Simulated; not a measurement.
# Hf: response to strain

Aim: deform Hf (equal xy, yz and zx engineering shear strains of +1 %) and compute stress, forces and field gradients with LAPW and PAW.

Computed with an electronic-structure code (DFT PBEsol, scalar-relativistic, unless a step's input says otherwise).

6 further runs of the same task are left out: 6 that didn't finish.

**1. The structure to begin with**

The structure is hexagonal, space group P6_3/mmc (No. 194). Conventional cell: a = 3.197 Å, b = 3.197 Å, c = 5.058 Å, α = 90.00°, β = 90.00°, γ = 120.00°. Around Hf (site symmetry -6m2) lie 12 Hf at 3.13 to 3.20 Å.

Coordinates:

```cif
data_structure
_symmetry_space_group_name_H-M 'P 1'
_symmetry_Int_Tables_number 1
_cell_length_a 3.1967
_cell_length_b 3.1967
_cell_length_c 5.0578
_cell_angle_alpha 90.000
_cell_angle_beta 90.000
_cell_angle_gamma 120.000
_cell_volume 44.76
loop_
_atom_site_label
_atom_site_type_symbol
_atom_site_fract_x
_atom_site_fract_y
_atom_site_fract_z
_atom_site_occupancy
Hf1 Hf 0.33333 0.66667 0.25000 1
Hf2 Hf 0.66667 0.33333 0.75000 1
```

Atoms are numbered in the order of the input: Hf1, Hf2.

**2. The deformed structure**

Space group P6_3/mmc before, P-1 after.

**3. Full-potential LAPW**

The input, input.yaml:

```yaml
crystal:
  lattice:
    - [3.1966985242, 0.0159834926, 0.0159834926]
    - [-1.5845071514, 2.7604303839, 0.0058503643]
    - [0.025289, 0.025289, 5.0578]
  atoms:
    - { symbol: Hf, position: [0.3333333333, 0.6666666667, 0.25] }
    - { symbol: Hf, position: [0.6666666667, 0.3333333333, 0.75] }
kpoints:
  mp_grid: { grid: [13, 13, 7] }
  band_path:
    path:
      - [0.0, 0.0, 0.0]
      - [0.0, -0.5, 0.0]
      - [0.0, 0.0, 0.5]
      - [0.0, 0.0, 0.0]
      - [-0.5, 0.0, 0.0]
      - [-0.5, 0.5, -0.5]
      - [0.0, 0.0, 0.0]
      - [-0.5, 0.0, -0.5]
      - [-0.5, 0.5, 0.0]
    npoints: 5
scf:
  occupations: { method: fermi_dirac, width: 0.05 }
hamiltonian:
  xc: pbesol
  pseudopotentials: { kind: all_electron, lapw: { basis_error: 0.0005 } }
output:
  forces: true
  stress: true
  eigenvalues: true
```

On the command line:

```console
$ dft run input.yaml --threads 1 --pin off --max-ram 3072MiB --backend cpu --events-out ev --progress --plain --runs-dir out
```

What it wrote, shortened:

```text
LAPW: plane waves up to 7.822 Å⁻¹, error target 5.0e-4 eV per atom; small_component_spin mean_spin; Hf in spheres of 1.558 Å, 36 of its electrons in bands, Dirac shells []
[...]
Pseudopotentials: kind: all_electron
Pseudopotential: Hf, LAPW, valence charge 36, Koelling and Harmon's equation, gaussian nucleus
Functional definition: PBEsol
[...]
Crystal: 2 atoms, lattice volume = 44.757 Å³
Basis set: ecut = 233.11880615927373 eV, 363 PW (Γ), exchange–correlation at level 2
Bands: 44, of which v1, the nominal top of the filled ones, is band 36 counted from 1 (35 counted from 0)
Symmetry: 2 space group operations
Space group: P-1 (ITA 2), of the structure as read, at distance tolerance 3.6e-5 Å
k-points: 592 of 1183
[...]
SCF iter   1: F=—  HF=-820254.115499 eV  |F-HF|=—  |Δ(HF+E_count)|=         —  Δρ=2.36e-2  dr2=2.23e-1  ethr=3.09e-4  ⟨swp⟩=2.5  Hψ=161020  notcnv=0
[...]
the basis was enlarged: its passes take 651.1 KiB over the memory plan, 1 of 1 planned eigensolver slots
[...]
SCF iter  10: F=-820253.849010 eV  HF=-820253.849010 eV  |F-HF|=1.21e-8  |Δ(HF+E_count)|=   5.83e-8  Δρ=5.76e-6  dr2=1.52e-8  ethr=1.28e-10  ⟨swp⟩=2.0  Hψ=77953  notcnv=0
[...]
NSCF: frozen V_eff on 41 k-points
SCF converged after 10 iterations
Free energy (F): -820253.849010 eV
[...]
E sigma→0 (E₀):  -820253.842363 eV
Entropy (-TS):   -0.013294 eV (-6.647 meV/atom)
Fermi energy:    20.055977 eV
[...]
--- Forces (eV/Å), atoms counted from 1 ---
  atom   1  Hf    -0.02451310     0.00022038     0.00162337
  atom   2  Hf     0.02451310    -0.00022038    -0.00162337
[...]
--- Stress (GPa, compression-positive) ---
       -3.635618      -0.655286      -0.474226
       -0.655286      -3.627071      -0.474725
       -0.474226      -0.474725      -3.834253
  P = ⅓ Tr σ = -3.6990 GPa (-36.990 kbar)
--- Band table (eV; the first three rows and the last of 592) ---
[...]
```

Wall time 4 min (1 thread of Arm Neoverse V2, shared host); peak memory 1.9 GiB.

This run gives: pressure -3.70 GPa; no gap; largest force 0.025 eV/Å.

**4. Frozen-core PAW**

The input, input.yaml:

```yaml
crystal:
  lattice:
    - [3.1966985242, 0.0159834926, 0.0159834926]
    - [-1.5845071514, 2.7604303839, 0.0058503643]
    - [0.025289, 0.025289, 5.0578]
  atoms:
    - { symbol: Hf, position: [0.3333333333, 0.6666666667, 0.25] }
    - { symbol: Hf, position: [0.6666666667, 0.3333333333, 0.75] }
kpoints:
  mp_grid: { grid: [13, 13, 7] }
scf:
  occupations: { method: fermi_dirac, width: 0.05 }
hamiltonian:
  xc: pbesol
  pseudopotentials: { kind: paw }
output:
  forces: true
  stress: true
  eigenvalues: true
  efg: { contact_densities: true }
```

On the command line:

```console
$ dft run input.yaml --threads 1 --pin off --max-ram 3072MiB --backend cpu --events-out ev --progress --plain --runs-dir out
```

What it wrote, shortened:

```text
Hf: output.efg is read without spin–orbit coupling, which moves field gradients at and beside such atoms by some per cent and up to a factor of two; PAW files take it under magnetization.noncollinear and magnetization.spin_orbit
[...]
Pseudopotentials: kind: paw
Pseudopotential: Hf, paw, valence charge 26, recommended cutoff 420 eV (normal)
[... 1 set-up line as earlier in the session ...]
[...]
Crystal: 2 atoms, lattice volume = 44.757 Å³
Basis set: ecut = 420 eV, 879 PW (Γ), exchange–correlation on 48×48×72 points (8 copies of the dense FFT grid, shifted against one another)
Bands: 32, of which v1, the nominal top of the filled ones, is band 26 counted from 1 (25 counted from 0)
[... 2 set-up lines as earlier in the session ...]
k-points: 592 of 1183
[...]
SCF converged after 6 iterations
Free energy (F): -31196.035899 eV
[...]
E sigma→0 (E₀):  -31196.029247 eV
Entropy (-TS):   -0.013304 eV (-6.652 meV/atom)
Fermi energy:    19.736583 eV
[...]
--- Forces (eV/Å), atoms counted from 1 ---
  atom   1  Hf    -0.02448070     0.00021999     0.00162475
  atom   2  Hf     0.02448070    -0.00021999    -0.00162475
[...]
--- Stress (GPa, compression-positive) ---
       -3.656550      -0.654843      -0.473648
       -0.654843      -3.648005      -0.474114
       -0.473647      -0.474114      -3.857056
  P = ⅓ Tr σ = -3.7205 GPa (-37.205 kbar)
--- PAW observables at the nuclei: V_zz in 10²¹ V/m², potentials from the cell's mean, atoms counted from 1 ---
  atom   1  Hf V_zz =    +9.221061   η = 0.0500   by run symmetry: allowed
            electrostatic potential = -14183.484140 V   contact ρ = 7519149.856883 e/Å³
  atom   2  Hf V_zz =    +9.221061   η = 0.0500   by run symmetry: allowed
            electrostatic potential = -14183.484140 V   contact ρ = 7519149.856883 e/Å³
--- Band table (eV; the first three rows and the last of 592) ---
[...]
```

It took 29 s on 1 thread of Arm Neoverse V2, shared host; peak memory 0.81 GiB.

This run gives: pressure -3.72 GPa; no gap; largest force 0.025 eV/Å; Vzz Hf1 9.22 (η = 0.05) (10²¹ V/m²).

**5. Side by side**

Stress (GPa, compression positive):

```tsv
method	xx	yy	zz	yz	xz	xy
LAPW	-3.64	-3.63	-3.83	-0.47	-0.47	-0.66
PAW	-3.66	-3.65	-3.86	-0.47	-0.47	-0.65
```

Forces (eV/Å):

```tsv
atom	LAPW x	LAPW y	LAPW z	PAW x	PAW y	PAW z
Hf1	-0.025	0.000	0.002	-0.024	0.000	0.002
Hf2	0.025	0.000	-0.002	0.024	0.000	-0.002
```

```
method  pressure (GPa)  largest force (eV/Å)  Vzz Hf1 (10²¹ V/m²)  SCF cycles, all passes
  LAPW           -3.70                 0.025                    –                      10
   PAW           -3.72                 0.025                 9.22                       6
```

**6. Results**

| quantity | value |
| --- | --- |
| pressure | LAPW -3.70, PAW -3.72 GPa |
| largest shear or deviatoric stress (LAPW) | 0.66 GPa |

**Reading.** The largest part of the stress beyond the pressure is 0.66 GPa in size, in the xy component; the atoms are carried along and not relaxed. No run of the undeformed cell stands beside it, so the pressure holds what the given cell had before the change. PAW: stress within 0.02 GPa of LAPW, forces within 1 meV/Å. Spin-orbit coupling is left out, though the cell holds Hf; in elements this heavy it can shift bands and gaps by tenths of an eV.
